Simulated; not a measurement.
**ClH4N2Sc: one molecule under many settings**

Aim: run ClH4N2Sc under a spread of inputs, and see what each costs and gives.

The runs use an electronic-structure code, Gaussian basis; the settings change from run to run.

## Step 1: The geometry

An earlier PBE0-D4 in a triple-zeta def2 set relaxation fixed the geometry.

SMILES `[NH2][Sc]([NH2])[Cl]`, 8 atoms, charge 0, spin multiplicity 1.

Atoms are counted from 1 here; the program's logs count them from 0.

Bond lengths: N1–Sc2 1.968 Å, N1–H5 1.013 Å, N1–H6 1.013 Å, Sc2–N3 1.968 Å, Sc2–Cl4 2.330 Å, N3–H7 1.013 Å, N3–H8 1.013 Å. Angles: Sc2–N1–H5 126.1°, Sc2–N1–H6 126.4°, H5–N1–H6 107.4°, N1–Sc2–N3 116.5°, N1–Sc2–Cl4 121.8°, N3–Sc2–Cl4 121.8°, Sc2–N3–H7 126.1°, Sc2–N3–H8 126.4°, H7–N3–H8 107.4°.

## Step 2: CAM-B3LYP/6-31G*

Options: atoms shaken by 0.15 Å, a grid of angular degree 23, D3(BJ) with three-body dispersion.

Input file in.yaml:

```yaml
crystal:
  periodic: [false, false, false]
  atoms:
    - {symbol: N, position_ang: [0.233117, 1.475788, -0.632595]}
    - {symbol: Sc, position_ang: [0.504571, 0.004190, 0.537729]}
    - {symbol: N, position_ang: [-0.993613, -1.351372, 0.463433]}
    - {symbol: Cl, position_ang: [2.590620, -0.537204, 1.499124]}
    - {symbol: H, position_ang: [1.318015, 2.102456, -0.645189]}
    - {symbol: H, position_ang: [-0.589365, 1.463255, -1.238673]}
    - {symbol: H, position_ang: [-0.977589, -2.448586, 0.841516]}
    - {symbol: H, position_ang: [-1.630543, -1.483580, -0.254564]}
basis:
  gaussian: {orbitals: "6-31G*", final_grid: {core_spheres: 8, valence_spheres: 7, degree: 23}}
hamiltonian: {xc: {name: CAM-B3LYP}, dispersion: d3bjatm}
```

Run with:

```console
$ dft run in.yaml --threads 4 --pin off --events-out ev --progress --plain --max-ram 10444MiB
```

Standard output:

```text
Functional definition: CAM-B3LYP
  name "CAM-B3LYP"
  cite "Yanai, Tew & Handy, Chem. Phys. Lett. 393, 51 (2004) doi:10.1016/j.cplett.2004.06.011"
  cite "Iikura, Tsuneda, Yanai & Hirao, J. Chem. Phys. 115, 3540 (2001) doi:10.1063/1.1383587"
  cite "Becke, Phys. Rev. A 38, 3098 (1988) doi:10.1103/PhysRevA.38.3098"
  cite "Lee, Yang & Parr, Phys. Rev. B 37, 785 (1988) doi:10.1103/PhysRevB.37.785"
  cite "Vosko, Wilk & Nusair, Can. J. Phys. 58, 1200 (1980) doi:10.1139/p80-159"
  parameter alpha = 0.19
  parameter beta = 0.46
  parameter omega = 0.33/bohr
  parameter ac = 0.81
  # Exact exchange under (alpha + beta erf(omega r))/r, Becke's under what is left of 1/r.
  exchange = (1 - alpha - beta)*b88_x + beta*b88_x_sr(omega) + alpha*exact_x + beta*exact_x_lr(omega)
  correlation = (1 - ac)*vwn5_c + ac*lyp_c
927 factors; integrals over basis functions are off by at most 8.7e-4 eV
272 factors; integrals over basis functions are off by at most 2.2e-4 eV
mean field evaluation 1: about -36254.5749 eV, gradient 7.9e1 eV
mean field evaluation 2: about -36206.1376 eV, gradient 1.7e2 eV
mean field evaluation 4: about -36267.7940 eV, gradient 4.9e0 eV
mean field evaluation 8: about -36267.9569 eV, gradient 3.1e-1 eV
mean field evaluation 16: about -36267.9574 eV, gradient 4.3e-4 eV
mean field -36267.95738214 eV, -1332.8228504891 hartree, gradient 1.9e-5 eV, S^2 0.000000; 0 other end points of the search recorded, 0 dependent functions left out
reference -36267.95754259 eV, -1332.8228563855 hartree; 28, 28 occupied and 65, 65 virtual orbitals, 927 factors
Total energy: -36268.09895862 eV, -1332.8280533290 hartree
```

Run time: 1.1 s. Hardware: 4 threads of Arm Neoverse V1, shared host.

## Step 3: B97M-V/def2-TZVPD

Input file in.yaml:

```yaml
crystal:
  periodic: [false, false, false]
  atoms:
    - {symbol: N, position_ang: [0.262046, 1.539761, -0.713548]}
    - {symbol: Sc, position_ang: [0.557426, -0.111264, 0.316541]}
    - {symbol: N, position_ang: [-0.906855, -1.426549, 0.304375]}
    - {symbol: Cl, position_ang: [2.536371, -0.489075, 1.487551]}
    - {symbol: H, position_ang: [0.913208, 2.309726, -0.807545]}
    - {symbol: H, position_ang: [-0.566173, 1.776209, -1.246139]}
    - {symbol: H, position_ang: [-0.911301, -2.320050, 0.781163]}
    - {symbol: H, position_ang: [-1.792522, -1.335856, -0.178198]}
basis:
  gaussian: {orbitals: def2-TZVPD}
hamiltonian: {xc: {name: B97M-V}}
```

Same command.

Standard output, cut to the lines that bear on the results:

```text
Functional definition: B97M-V
  name "B97M-V"
  cite "Mardirossian & Head-Gordon, J. Chem. Phys. 142, 074111 (2015) doi:10.1063/1.4907719"
  cite "Becke, J. Chem. Phys. 107, 8554 (1997) doi:10.1063/1.475007"
  cite "Vydrov & Van Voorhis, J. Chem. Phys. 133, 244103 (2010) doi:10.1063/1.3521275"
  # Of w^i u^j: cxij and so on, Table III.
[...]
  gx(w, u) = cx00 + cx01*u + cx02*u^2 + (cx10 + cx11*u)*w
  gss(w, u) = css00 + css02*u^2 + css10*w + (css32*w^3 + css42*w^4)*u^2
  gos(w, u) = cos00 + cos01*u + cos03*u^3 + cos10*w + cos32*w^3*u^2
[...]
      + integral(e_c_pw_mod_opposite_spin*gos(b97_w_opposite, b97_u_opposite)) + vv10(b, c)
1313 factors; their error is unknown
[...]
mean field -36264.99728277 eV, -1332.7140688438 hartree, gradient 2.9e-5 eV, S^2 0.000000; 0 other end points of the search recorded, 0 dependent functions left out
reference -36264.99738895 eV, -1332.7140727460 hartree; 28, 28 occupied and 176, 176 virtual orbitals, 1313 factors
Total energy: -36264.99738895 eV, -1332.7140727460 hartree
```

It took 8.5 s on 4 threads of Arm Neoverse V1, shared host; peak memory 0.38 GiB.

## Step 4: wPBEh/def2-TZVP

Set apart from the defaults: atoms shaken by 0.03 Å.

Input file in.yaml:

```yaml
crystal:
  periodic: [false, false, false]
  atoms:
    - {symbol: N, position_ang: [0.239155, 1.523763, -0.677238]}
    - {symbol: Sc, position_ang: [0.547480, -0.102245, 0.327797]}
    - {symbol: N, position_ang: [-0.886904, -1.434005, 0.286744]}
    - {symbol: Cl, position_ang: [2.559667, -0.481820, 1.506027]}
    - {symbol: H, position_ang: [0.934501, 2.321339, -0.829534]}
    - {symbol: H, position_ang: [-0.654383, 1.791609, -1.309667]}
    - {symbol: H, position_ang: [-0.947056, -2.335020, 0.791713]}
    - {symbol: H, position_ang: [-1.813177, -1.378283, -0.133563]}
basis:
  gaussian: {orbitals: def2-TZVP}
hamiltonian: {xc: {name: wPBEh}}
output: {forces: true}
```

Same command.

Standard output, cut to the lines that bear on the results:

```text
Functional definition: wPBEh
  name "wPBEh"
  cite "Heyd, Scuseria & Ernzerhof, J. Chem. Phys. 118, 8207 (2003) doi:10.1063/1.1564060"
  cite "Krukau, Vydrov, Izmaylov & Scuseria, J. Chem. Phys. 125, 224106 (2006) doi:10.1063/1.2404663"
  cite "Heyd & Scuseria, J. Chem. Phys. 120, 7274 (2004) doi:10.1063/1.1668634"
  cite "Ernzerhof & Perdew, J. Chem. Phys. 109, 3313 (1998) doi:10.1063/1.476928"
  cite "Perdew, Burke & Ernzerhof, Phys. Rev. Lett. 77, 3865 (1996) doi:10.1103/PhysRevLett.77.3865"
  parent pbe
[...]
1307 factors; their error is unknown
99 factors; integrals over basis functions are off by at most 5.3e-7 eV
[...]
mean field -36262.15649182 eV, -1332.6096717021 hartree, gradient 1.8e-5 eV, S^2 0.000000; 0 other end points of the search recorded, 0 dependent functions left out
[...]
reference -36262.15655158 eV, -1332.6096738980 hartree; 28, 28 occupied and 140, 140 virtual orbitals, 1307 factors
Total energy: -36262.15655158 eV, -1332.6096738980 hartree
Atom 0 at     0.239155     1.523763    -0.677238 Å, force    -1.494766     2.828094    -2.621342 eV/Å
Atom 1 at     0.547480    -0.102245     0.327797 Å, force     0.484930    -0.436909     0.447443 eV/Å
Atom 2 at    -0.886904    -1.434005     0.286744 Å, force    -0.882740    -1.168501     0.432227 eV/Å
Atom 3 at     2.559667    -0.481820     1.506027 Å, force    -0.239344     0.061425    -0.145838 eV/Å
Atom 4 at     0.934501     2.321339    -0.829534 Å, force    -1.348388    -1.479665     0.301225 eV/Å
Atom 5 at    -0.654383     1.791609    -1.309667 Å, force     2.785739    -0.847822     2.007906 eV/Å
Atom 6 at    -0.947056    -2.335020     0.791713 Å, force     0.447978     0.713468    -0.281573 eV/Å
Atom 7 at    -1.813177    -1.378283    -0.133563 Å, force     0.246591     0.329911    -0.140048 eV/Å
Dipole moment:    -0.637703     0.149340    -0.372074 e Å
```

Wall time 3.2 s (4 threads of Arm Neoverse V1, shared host); peak memory 0.44 GiB.

Largest force 4.136 eV/Å, dipole 3.62 D.

## Step 5: r2SCAN50/aug-pcseg-2

Set apart from the defaults: D3(BJ) dispersion.

Input file in.yaml:

```yaml
crystal:
  periodic: [false, false, false]
  atoms:
    - {symbol: N, position_ang: [0.262046, 1.539761, -0.713548]}
    - {symbol: Sc, position_ang: [0.557426, -0.111264, 0.316541]}
    - {symbol: N, position_ang: [-0.906855, -1.426549, 0.304375]}
    - {symbol: Cl, position_ang: [2.536371, -0.489075, 1.487551]}
    - {symbol: H, position_ang: [0.913208, 2.309726, -0.807545]}
    - {symbol: H, position_ang: [-0.566173, 1.776209, -1.246139]}
    - {symbol: H, position_ang: [-0.911301, -2.320050, 0.781163]}
    - {symbol: H, position_ang: [-1.792522, -1.335856, -0.178198]}
basis:
  gaussian: {orbitals: aug-pcseg-2}
hamiltonian: {xc: {name: r2SCAN50}, dispersion: d3bj}
output: {forces: true}
```

Launched as before.

Standard output, cut to the lines that bear on the results:

```text
Warning: the engine holds no damping parameters fitted to this dispersion correction and functional, so the run takes those fitted to r2scan50 beside the three-body term, which d3bj leaves out (hamiltonian.dispersion, under Limitations)
Functional definition: r2SCAN50
  name "r2SCAN50"
  cite "Bursch, Neugebauer, Ehlert & Grimme, J. Chem. Phys. 156, 134105 (2022) doi:10.1063/5.0086040"
  cite "Furness, Kaplan, Ning, Perdew & Sun, J. Phys. Chem. Lett. 11, 8208 (2020) doi:10.1021/acs.jpclett.0c02405"
  cite "Furness, Kaplan, Ning, Perdew & Sun, J. Phys. Chem. Lett. 11, 9248 (2020) doi:10.1021/acs.jpclett.0c03077"
  parent r2scan
[...]
1696 factors; their error is unknown
[...]
mean field -36269.12889343 eV, -1332.8659027350 hartree, gradient 3.1e-5 eV, S^2 0.000000; 0 other end points of the search recorded, 0 dependent functions left out
[...]
reference -36269.12890946 eV, -1332.8659033240 hartree; 28, 28 occupied and 287, 287 virtual orbitals, 1696 factors
Total energy: -36269.18913288 eV, -1332.8681164940 hartree
Atom 0 at     0.262046     1.539761    -0.713548 Å, force    -0.059485     0.379429    -0.232613 eV/Å
Atom 1 at     0.557426    -0.111264     0.316541 Å, force    -0.096834     0.018394    -0.057665 eV/Å
Atom 2 at    -0.906855    -1.426549     0.304375 Å, force    -0.329258    -0.305184     0.002329 eV/Å
Atom 3 at     2.536371    -0.489075     1.487551 Å, force    -0.012367     0.002361    -0.007170 eV/Å
Atom 4 at     0.913208     2.309726    -0.807545 Å, force    -0.340216    -0.370319     0.031933 eV/Å
Atom 5 at    -0.566173     1.776209    -1.246139 Å, force     0.423879    -0.096660     0.259574 eV/Å
Atom 6 at    -0.911301    -2.320050     0.781163 Å, force    -0.021077     0.439338    -0.245868 eV/Å
Atom 7 at    -1.792522    -1.335856    -0.178198 Å, force     0.435357    -0.067359     0.249480 eV/Å
Dipole moment:    -0.547325     0.104555    -0.323675 e Å
```

Wall time 13 s (4 threads of Arm Neoverse V1, shared host); peak memory 1.3 GiB.

Largest force 0.506 eV/Å, dipole 3.10 D.

## Step 6: B2GP-PLYP/pcseg-2

Options: charge +1, multiplicity 2.

Changes to in.yaml since step 5:

```diff
@@ -12,4 +12,6 @@
 basis:
-  gaussian: {orbitals: aug-pcseg-2}
-hamiltonian: {xc: {name: r2SCAN50}, dispersion: d3bj}
+  gaussian: {orbitals: pcseg-2}
+total_charge: 1
+magnetization: {spin_polarized: true, initial_magnetization: 1}
+hamiltonian: {xc: {name: B2GP-PLYP}}
 output: {forces: true}
```

Launched as before.

Standard output, cut to the lines that bear on the results:

```text
Functional definition: B2GP-PLYP
  name "B2GP-PLYP"
  cite "Karton, Tarnopolsky, Lamère, Schatz & Martin, J. Phys. Chem. A 112, 12868 (2008) doi:10.1021/jp801805p"
  cite "Becke, Phys. Rev. A 38, 3098 (1988) doi:10.1103/PhysRevA.38.3098"
  cite "Lee, Yang & Parr, Phys. Rev. B 37, 785 (1988) doi:10.1103/PhysRevB.37.785"
[...]
1355 factors; integrals over basis functions are off by at most 1.0e-3 eV
[...]
mean field -36241.13045735 eV, -1331.8369791872 hartree, gradient 6.0e-6 eV, S^2 0.755221; 2 other end points of the search recorded, 0 dependent functions left out
12 core orbitals not correlated: weight in the atoms' cores, before any rotation towards them, 1.000 or more for the frozen orbitals, at most 0.000 for the correlated occupied ones
reference -36241.13057596 eV, -1331.8369835458 hartree; 16, 15 occupied and 178, 179 virtual orbitals, 1355 factors
second order -27.60239349 eV of doubles, -0.00000000 eV of singles
[...]
Total energy: -36251.06743761 eV, -1332.2021564762 hartree
Atom 0 at     0.262046     1.539761    -0.713548 Å, force     0.000217    -0.896131     0.480608 eV/Å
Atom 1 at     0.557426    -0.111264     0.316541 Å, force     4.297758     3.875281     0.027301 eV/Å
Atom 2 at    -0.906855    -1.426549     0.304375 Å, force    -2.818352    -2.584061     0.004506 eV/Å
Atom 3 at     2.536371    -0.489075     1.487551 Å, force    -1.011821     0.082798    -0.539573 eV/Å
Atom 4 at     0.913208     2.309726    -0.807545 Å, force     0.029253    -0.039113     0.035257 eV/Å
Atom 5 at    -0.566173     1.776209    -1.246139 Å, force     0.019972     0.054917    -0.019565 eV/Å
Atom 6 at    -0.911301    -2.320050     0.781163 Å, force    -0.093193    -0.424315     0.181873 eV/Å
Atom 7 at    -1.792522    -1.335856    -0.178198 Å, force    -0.423834    -0.069377    -0.170407 eV/Å
Dipole moment:    -1.772756    -0.609017    -0.541212 e Å
```

It took 30 s on 4 threads of Arm Neoverse V1, shared host; peak memory 1.1 GiB.

Largest force 5.787 eV/Å, ⟨S²⟩ 0.755.

[end of part 1 of 2]
